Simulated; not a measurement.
# LaTl: stress in a strained cell

Aim: deform LaTl (equal xx and yy strain of +2 %) and compute stress, forces and field gradients with LAPW, PAW and all-electron datasets made for the crystal.

Program: an electronic-structure code. Level of theory: DFT PBEsol, scalar-relativistic. These are calculated values, not measurements.

**1. The structure to begin with**

Symmetry: Pm-3m, No. 221, cubic system. The conventional cell has a = 3.936 Å, b = 3.936 Å, c = 3.936 Å, α = 90.00°, β = 90.00°, γ = 90.00°. Around La (site symmetry m-3m) lie 8 Tl at 3.41 Å. Tl (site symmetry m-3m) has 8 La at 3.41 Å as nearest neighbours.

Structure file:

```cif
data_structure
_symmetry_space_group_name_H-M 'Pm-3m'
_symmetry_Int_Tables_number 221
_cell_length_a 3.9360
_cell_length_b 3.9360
_cell_length_c 3.9360
_cell_angle_alpha 90.000
_cell_angle_beta 90.000
_cell_angle_gamma 90.000
_cell_volume 60.98
loop_
_atom_site_label
_atom_site_type_symbol
_atom_site_symmetry_multiplicity
_atom_site_Wyckoff_symbol
_atom_site_fract_x
_atom_site_fract_y
_atom_site_fract_z
_atom_site_occupancy
La1 La 1 a 0.00000 0.00000 0.00000 1
Tl1 Tl 1 b 0.50000 0.50000 0.50000 1
```

The file gives the conventional cell by its symmetry; the runs use the cell typed in the input.

Atoms are numbered in the order of the input: La1, Tl2.

**2. After the deformation**

Space group Pm-3m before, P4/mmm after.

**3. Full-potential LAPW**

The input, input.yaml:

```yaml
crystal:
  lattice:
    - [4.01472, 0.0, 0.0]
    - [0.0, 4.01472, 0.0]
    - [0.0, 0.0, 3.936]
  atoms:
    - { symbol: La, position: [0.0, 0.0, 0.0] }
    - { symbol: Tl, position: [0.5, 0.5, 0.5] }
kpoints:
  mp_grid: { grid: [10, 10, 10] }
  band_path:
    path:
      - [0.0, 0.0, 0.0]
      - [0.0, 0.5, 0.0]
      - [0.5, 0.5, 0.0]
      - [0.0, 0.0, 0.0]
      - [0.0, 0.0, 0.5]
      - [0.0, 0.5, 0.5]
      - [0.5, 0.5, 0.5]
      - [0.0, 0.0, 0.5]
      - [0.0, 0.5, 0.0]
    npoints: 5
scf:
  occupations: { method: fermi_dirac, width: 0.05 }
hamiltonian:
  xc: pbesol
  pseudopotentials: { kind: all_electron, lapw: { basis_error: 0.00025 } }
output:
  forces: true
  stress: true
  eigenvalues: true
```

Command:

```sh
dft run input.yaml --threads 1 --pin off --max-ram 3072MiB --backend cpu --events-out ev --progress --plain --runs-dir out
```

What it wrote:

```text
LAPW: plane waves up to 6.737 Å⁻¹, error target 2.5e-4 eV per atom; small_component_spin mean_spin; La in spheres of 1.668 Å, 29 of its electrons in bands, Dirac shells []; Tl in spheres of 1.786 Å, 35 of its electrons in bands, Dirac shells []
Engine: dft
Pseudopotentials: kind: all_electron
Pseudopotential: La, LAPW, valence charge 29, Koelling and Harmon's equation, gaussian nucleus
Pseudopotential: Tl, LAPW, valence charge 35, Koelling and Harmon's equation, gaussian nucleus
Functional definition: PBEsol
  exchange = pbesol_x
  correlation = pbesol_c
Crystal: 2 atoms, lattice volume = 63.440 Å³
Basis set: ecut = 172.92864543493542 eV, 333 PW (Γ), exchange–correlation at level 2
Bands: 39, of which v1, the nominal top of the filled ones, is band 32 counted from 1 (31 counted from 0)
Symmetry: 16 space group operations
Space group: P4/mmm (ITA 123), of the structure as read, at distance tolerance 4.0e-5 Å
k-points: 126 of 1000
Non-local potential: La, projectors of the file, none
Non-local potential: Tl, projectors of the file, none
Initial density: superposition of atomic densities (chi_scale 0.1, normalization cell, long waves kept (reshape's long-wave potential 0.00 eV rms))
Initial wavefunctions: plane waves of lowest kinetic energy (no species holds an atomic orbital)
Functional: x = pbesol(κ = 0.804, μ = 0.12345679012345678), c = pbesol(β = 0.046)
iter 1 solved again at ethr=2.83e-5 eV; its pass at ethr=1.00e-1 eV (dr2=1.81e-2 eV) is discarded
SCF iter   1: F=—  HF=-781648.248381 eV  |F-HF|=—  |Δ(HF+E_count)|=         —  Δρ=5.21e-3  dr2=1.82e-2  ethr=2.83e-5  ⟨swp⟩=3.1  Hψ=32338  notcnv=0
preconditioner: auto → Kerker (q_TF=auto, 2.732 Å⁻¹)  [metal: Δε(μ)=0.009 eV  Ē_g=11.261 eV  σ=0.050 eV  W_gap=0.04  n_scr=26 (ndim 8)  ℏωp=21.9 eV  f_vac=0.000  D(μ)=1.61/eV (n_scr^D=6)]
SCF iter   2: F=—  HF=-781648.117350 eV  |F-HF|=—  |Δ(HF+E_count)|=   1.31e-1  Δρ=4.80e-3  dr2=3.61e-2  ethr=2.83e-5  ⟨swp⟩=3.0  Hψ=17513  notcnv=0
SCF iter   3: F=—  HF=-781648.100915 eV  |F-HF|=—  |Δ(HF+E_count)|=   1.64e-2  Δρ=3.54e-3  dr2=1.85e-2  ethr=2.83e-5  ⟨swp⟩=2.0  Hψ=15673  notcnv=0
SCF iter   4: F=—  HF=-781648.099825 eV  |F-HF|=—  |Δ(HF+E_count)|=         —  Δρ=2.10e-3  dr2=7.96e-3  ethr=2.83e-5  ⟨swp⟩=2.0  Hψ=15262  notcnv=0
the basis was enlarged: its passes take 61.2 KiB over the memory plan, 1 of 1 planned eigensolver slots
SCF iter   5: F=—  HF=-781648.098164 eV  |F-HF|=—  |Δ(HF+E_count)|=   1.66e-3  Δρ=6.81e-4  dr2=9.36e-4  ethr=1.24e-5  ⟨swp⟩=2.0  Hψ=15659  notcnv=0
iter 6 solved again at ethr=4.43e-8 eV; its pass at ethr=1.46e-6 eV (dr2=2.84e-5 eV) is discarded
SCF iter   6: F=—  HF=-781648.097955 eV  |F-HF|=—  |Δ(HF+E_count)|=   2.09e-4  Δρ=1.96e-4  dr2=2.84e-5  ethr=4.43e-8  ⟨swp⟩=2.0  Hψ=25677  notcnv=0
SCF iter   7: F=—  HF=-781648.097942 eV  |F-HF|=—  |Δ(HF+E_count)|=   1.27e-5  Δρ=1.45e-4  dr2=3.65e-5  ethr=4.43e-8  ⟨swp⟩=2.7  Hψ=15790  notcnv=0
SCF iter   8: F=—  HF=-781648.097924 eV  |F-HF|=—  |Δ(HF+E_count)|=   1.83e-5  Δρ=9.94e-5  dr2=1.45e-5  ethr=4.43e-8  ⟨swp⟩=2.0  Hψ=15673  notcnv=0
SCF iter   9: F=—  HF=-781648.097921 eV  |F-HF|=—  |Δ(HF+E_count)|=   2.20e-6  Δρ=1.66e-5  dr2=3.73e-7  ethr=2.27e-8  ⟨swp⟩=2.0  Hψ=15673  notcnv=0
SCF iter  10: F=-781648.097921 eV  HF=-781648.097921 eV  |F-HF|=4.07e-9  |Δ(HF+E_count)|=   6.65e-8  Δρ=4.46e-6  dr2=1.97e-8  ethr=5.82e-10  ⟨swp⟩=2.1  Hψ=15687  notcnv=0
SCF 1 converged in 10 iterations: F = -781648.097921 eV  dr2 = 1.97e-8
NSCF: frozen V_eff on 41 k-points
SCF converged after 10 iterations
Free energy (F): -781648.097921 eV
Harris-Foulkes:  -781648.097921 eV  (|F-HF|=4.07e-9)
Internal energy: -781648.085195 eV  (E = F + TS)
E sigma→0 (E₀):  -781648.091558 eV
Entropy (-TS):   -0.012726 eV (-6.363 meV/atom)
Fermi energy:    15.223159 eV
--- Per-component energies (eV) ---
  E_band       = -4193.830636
  E_kinetic    = 879024.073439
  E_xc         = -15667.911269
  E_electrostatic = -1645004.247365  (all electrons and nuclei)
  E_smearing   = -0.012726  (= −TS)
  E_closure    = 0.000000  (closes the sum)
  E_atoms      = -781639.254957  (free atoms, spherical and without spin; not in F)
  Σ components = -781648.097921   (vs F -781648.097921, Δ=0.00e0)
  Basis errors (estimates in eV, not in F): energy 6.7e-5 per atom: plane waves 5.6e-5 (2.9e-5 summed), levels above the bands 5.2e-18, relativity 3.0e-9, radial functions 1.1e-5, core shells 1.4e-9; eigenvalues (radial functions only) 4.1e-7; not estimated: angular momenta, meshes, grids; target (lapw.basis_error) 2.5e-4; muffin-tin radii La 1.668 Å, Tl 1.786 Å
--- Forces (eV/Å), atoms counted from 1 ---
  atom   1  La     0.00000000     0.00000000     0.00000000
  atom   2  Tl     0.00000000     0.00000000     0.00000000
  max |Σ_I F_I| component: 3.45e-31 eV/Å
--- Stress (GPa, compression-positive) ---
       -2.635808       0.000000       0.000000
        0.000000      -2.635808       0.000000
        0.000000       0.000000      -2.269544
  P = ⅓ Tr σ = -2.5137 GPa (-25.137 kbar)
--- Band table (eV; the first three rows and the last of 126) ---
  k-point 0: bands = ["-244.3172", "-178.0015", "-178.0015", "-178.0013", "-111.2863", "-94.6259", "-94.6203", "-94.6203", "-94.6201", "-94.6161", "-94.6154", "-94.6154", "-82.1436", "-82.1431", "-82.1411", "-82.1411", "-82.1411", "-56.4526", "-56.4525", "-56.4525", "-17.8091", "-1.3013", "-1.3013", "-1.2589", "3.9011", "3.9120", "4.0267", "4.0371", "4.0371", "7.3517", "14.9521", "14.9686", "16.5044", "16.5044", "16.5761", "16.7715", "16.7715", "16.7930", "16.9506"]
  k-point 1: bands = ["-244.3172", "-178.0015", "-178.0015", "-178.0013", "-111.2863", "-94.6259", "-94.6203", "-94.6203", "-94.6201", "-94.6161", "-94.6154", "-94.6154", "-82.1436", "-82.1431", "-82.1411", "-82.1411", "-82.1411", "-56.4526", "-56.4525", "-56.4525", "-17.8054", "-1.3185", "-1.2982", "-1.2982", "3.9145", "3.9224", "4.0279", "4.0372", "4.0372", "7.4794", "14.9581", "14.9916", "16.4398", "16.4701", "16.4701", "16.7783", "16.7783", "16.7806", "16.9492"]
  k-point 2: bands = ["-244.3172", "-178.0015", "-178.0015", "-178.0013", "-111.2863", "-94.6259", "-94.6203", "-94.6203", "-94.6201", "-94.6161", "-94.6154", "-94.6154", "-82.1436", "-82.1431", "-82.1411", "-82.1411", "-82.1411", "-56.4527", "-56.4524", "-56.4524", "-17.7957", "-1.4695", "-1.2902", "-1.2902", "3.9212", "3.9781", "4.0311", "4.0374", "4.0374", "7.8394", "14.5733", "15.0551", "16.3253", "16.3314", "16.3314", "16.7449", "16.7990", "16.7990", "16.9455"]
  k-point 125: bands = ["-244.3172", "-178.0015", "-178.0015", "-178.0013", "-111.2863", "-94.6259", "-94.6203", "-94.6203", "-94.6201", "-94.6161", "-94.6154", "-94.6154", "-82.1436", "-82.1430", "-82.1411", "-82.1411", "-82.1411", "-56.4530", "-56.4527", "-56.4527", "-17.7129", "-1.6931", "-1.6479", "-1.6479", "4.0404", "4.0404", "4.0442", "4.1968", "4.2097", "10.5015", "12.8917", "12.8917", "12.9029", "16.7896", "16.8003", "16.8003", "16.9939", "17.0047", "17.0047"]
```

Run time: 66 s. Hardware: 1 thread of Arm Neoverse V1, shared host; peak memory 0.62 GiB.

Result: pressure -2.51 GPa; no gap.

**4. PAW on the default files**

The input, input.yaml:

```yaml
crystal:
  lattice:
    - [4.01472, 0.0, 0.0]
    - [0.0, 4.01472, 0.0]
    - [0.0, 0.0, 3.936]
  atoms:
    - { symbol: La, position: [0.0, 0.0, 0.0] }
    - { symbol: Tl, position: [0.5, 0.5, 0.5] }
kpoints:
  mp_grid: { grid: [10, 10, 10] }
scf:
  occupations: { method: fermi_dirac, width: 0.05 }
hamiltonian:
  xc: pbesol
  pseudopotentials: { kind: paw }
output:
  forces: true
  stress: true
  eigenvalues: true
  efg: { contact_densities: true }
  write_density: true
  write_potential: true
  elf: true
  volumetric_format: npy
```

Command:

```sh
dft run input.yaml --threads 1 --pin off --max-ram 3072MiB --backend cpu --events-out ev --progress --plain --runs-dir out
```

What it wrote:

```text
La, Tl: output.efg is read without spin–orbit coupling, which moves field gradients at and beside such atoms by some per cent and up to a factor of two; PAW files take it under magnetization.noncollinear and magnetization.spin_orbit
[... 1 set-up line as earlier in the session ...]
Pseudopotentials: kind: paw
Pseudopotential: La, paw, valence charge 11, recommended cutoff 420 eV (normal)
Pseudopotential: Tl, paw, valence charge 13, recommended cutoff 420 eV (normal)
[... 3 set-up lines as earlier in the session ...]
Crystal: 2 atoms, lattice volume = 63.440 Å³
Basis set: ecut = 420 eV, 1237 PW (Γ), exchange–correlation on 54×54×54 points (8 copies of the dense FFT grid, shifted against one another)
Bands: 16, of which v1, the nominal top of the filled ones, is band 12 counted from 1 (11 counted from 0)
[... 2 set-up lines as earlier in the session ...]
k-points: 126 of 1000
Non-local potential: La, projectors of the file, l = 0: 3, l = 1: 2, l = 2: 2, l = 3: 3
Non-local potential: Tl, projectors of the file, l = 0: 2, l = 1: 2, l = 2: 2, l = 3: 1
PAW form: soft (Blöchl's): semilocal exchange-correlation on the pseudo side does not see the compensation charge
PAW frozen core: La, regenerated for the run's functional, and the local potential with it (the file was generated under x = pbe(κ = 0.804, μ = 0.2195149727645171), c = pbe(β = 0.06672455060314922))
PAW frozen core: Tl, regenerated for the run's functional, and the local potential with it (the file was generated under x = pbe(κ = 0.804, μ = 0.2195149727645171), c = pbe(β = 0.06672455060314922))
PAW one-centre angular grid: La, 590 points (default); XC on 64 Gauss nodes
PAW one-centre angular grid: Tl, 590 points (default); XC on 64 Gauss nodes
Initial density: superposition of atomic densities (neutral atoms: chi_scale 0, normalization atom), corrected by the library's trained network
Initial wavefunctions: pseudopotential atomic-orbital guess
[... 1 set-up line as earlier in the session ...]
SCF iter   1: F=—  HF=-17457.859595 eV  |F-HF|=—  |Δ(HF+E_count)|=         —  Δρ=2.41e-3  dr2=3.06e-3  ethr=1.77e-3  ⟨swp⟩=4.0  Hψ=8447  notcnv=0
preconditioner: auto → Kerker (q_TF=auto, 2.320 Å⁻¹)  [metal: Δε(μ)=0.004 eV  Ē_g=11.497 eV  σ=0.050 eV  W_gap=0.02  n_scr=18 (ndim 8)  ℏωp=21.9 eV  f_vac=0.000  D(μ)=1.53/eV (n_scr^D=6)]
SCF iter   2: F=—  HF=-17457.857943 eV  |F-HF|=—  |Δ(HF+E_count)|=   1.65e-3  Δρ=1.04e-3  dr2=6.05e-4  ethr=1.28e-5  ⟨swp⟩=2.0  Hψ=5045  notcnv=0
SCF iter   3: F=—  HF=-17457.857924 eV  |F-HF|=—  |Δ(HF+E_count)|=   1.89e-5  Δρ=2.49e-4  dr2=2.81e-5  ethr=2.52e-6  ⟨swp⟩=2.9  Hψ=3842  notcnv=0
SCF iter   4: F=—  HF=-17457.857949 eV  |F-HF|=—  |Δ(HF+E_count)|=   2.54e-5  Δρ=6.61e-5  dr2=2.49e-6  ethr=1.17e-7  ⟨swp⟩=2.4  Hψ=3429  notcnv=0
SCF iter   5: F=—  HF=-17457.857950 eV  |F-HF|=—  |Δ(HF+E_count)|=   5.45e-7  Δρ=2.07e-5  dr2=2.12e-7  ethr=1.04e-8  ⟨swp⟩=2.8  Hψ=3446  notcnv=0
SCF iter   6: F=-17457.857950 eV  HF=-17457.857950 eV  |F-HF|=6.51e-10  |Δ(HF+E_count)|=   2.51e-8  Δρ=3.13e-6  dr2=6.36e-9  ethr=4.17e-10  ⟨swp⟩=8.2  Hψ=13465  notcnv=0
SCF 1 converged in 6 iterations: F = -17457.857950 eV  dr2 = 6.36e-9
SCF converged after 6 iterations
Free energy (F): -17457.857950 eV
Harris-Foulkes:  -17457.857950 eV  (|F-HF|=6.51e-10)
Internal energy: -17457.845211 eV  (E = F + TS)
E sigma→0 (E₀):  -17457.851580 eV
Entropy (-TS):   -0.012739 eV (-6.369 meV/atom)
Fermi energy:    11.100157 eV
--- Per-component energies (eV) ---
  E_band       = -28.856250
  E_kinetic    = 525.853388
  E_local      = -1231.533317  (includes V_loc(G=0)·N_el)
  E_nonlocal   = 415.380187
  E_hartree    = 445.527659
  E_xc         = -366.246643
  E_vxc        = -288.545431  (∫ρ·V_xc dr)
  E_paw        = -15347.639935  (= ΣΔE_a)
  E_vpaw       = -341.066126  (= ΣTr[D̂ρ^β])
  E_aug_tail   = 0.000034  (compensation charges beyond the density's cutoff)
  E_ewald      = -1899.394359
  E_core_change = 0.207775  (= ΣΔE_core)
  E_smearing   = -0.012739  (= −TS)
  E_closure    = 0.000000  (closes the sum)
  Σ components = -17457.857950   (vs F -17457.857950, Δ=0.00e0)
--- Forces (eV/Å), atoms counted from 1 ---
  atom   1  La     0.00000000     0.00000000     0.00000000
  atom   2  Tl     0.00000000     0.00000000     0.00000000
  max |Σ_I F_I| component: 2.96e-30 eV/Å
--- Stress (GPa, compression-positive) ---
       -2.654221       0.000000       0.000000
        0.000000      -2.654221       0.000000
        0.000000       0.000000      -2.288171
  P = ⅓ Tr σ = -2.5322 GPa (-25.322 kbar)
--- PAW observables at the nuclei: V_zz in 10²¹ V/m², potentials from the cell's mean, atoms counted from 1 ---
  atom   1  La V_zz =    +0.657690   η = 0.0000   by run symmetry: allowed
            electrostatic potential = -9877.083303 V   contact ρ = 2244031.533579 e/Å³
  atom   2  Tl V_zz =    +0.996669   η = 0.0000   by run symmetry: allowed
            electrostatic potential = -17135.481068 V   contact ρ = 15264350.624418 e/Å³
--- Band table (eV; the first three rows and the last of 126) ---
  k-point 0: bands = ["-21.9356", "-5.4255", "-5.4255", "-5.3831", "-0.2291", "-0.2182", "-0.1040", "-0.0936", "-0.0936", "3.2283", "10.8294", "10.8459", "12.3649", "12.3649", "12.4356", "12.6269"]
  k-point 1: bands = ["-21.9319", "-5.4427", "-5.4224", "-5.4224", "-0.2156", "-0.2078", "-0.1028", "-0.0936", "-0.0936", "3.3559", "10.8353", "10.8689", "12.3015", "12.3321", "12.3321", "12.6337"]
  k-point 2: bands = ["-21.9222", "-5.5936", "-5.4144", "-5.4144", "-0.2090", "-0.1522", "-0.0996", "-0.0933", "-0.0933", "3.7158", "10.4501", "10.9325", "12.1891", "12.1990", "12.1990", "12.6007"]
  k-point 125: bands = ["-21.8394", "-5.8171", "-5.7720", "-5.7720", "-0.0903", "-0.0903", "-0.0865", "0.0662", "0.0790", "6.3772", "8.7689", "8.7689", "8.7801", "12.6449", "12.6555", "12.6555"]
```

It took 14 s on 1 thread of Arm Neoverse V1, shared host; peak memory 0.47 GiB.

In short: pressure -2.53 GPa; no gap; Vzz La1 0.66 (η = 0.00), Tl2 1.00 (η = 0.00) (10²¹ V/m²).

Density in a lattice plane of the grid's cell (edges 4.01 and 3.94 Å, at 0.000 of the third edge), which holds La.

Ten even steps from '0' (0.07 e/Å³) to '9' (1.69 e/Å³):
```
889996410000000001469998
999985310000000001358999
999864210000000001246899
876532100000000000123567
443211000000000000011234
211100000000000000000111
000000000000000000000000
000000000000000000000000
000000000000000000000000
000000000000000000000000
000000000000000000000000
000000000000000000000000
000000000000000000000000
211100000000000000000111
443211000000000000011234
876532100000000000123567
999864210000000001246899
999985310000000001358999
889996410000000001469998
788997420000000002479988
```
Columns run along the first of these edges and rows up along the second, over one cell in 24 and 20 even steps from the bottom left corner. Atoms in the plane (fractional): La at (0.00, 0.00).

ELF in the same plane.

Ten even steps from '0' (0.02) to '9' (0.85):
```
003799863111111136899730
357999852111111125899975
899998631111111113689999
999986421112221112468999
998763211122322111236789
665421111223332211112456
222111112333433321111122
111111123344444332111111
111112233444444433221111
111122333444444433322111
111112233444444433221111
111111123344444332111111
222111112333433321111122
665421111223332211112456
998763211122322111236789
999986421112221112468999
899998631111111113689999
357999852111111125899975
003799863111111136899730
002699963111111136999620
```
Columns run along the first of these edges and rows up along the second, over one cell in 24 and 20 even steps from the bottom left corner. Atoms in the plane (fractional): La at (0.00, 0.00).

Both are smooth fields of the valence electrons: close to the nuclei they are not physical.

(Continued in part 2 of 2.)
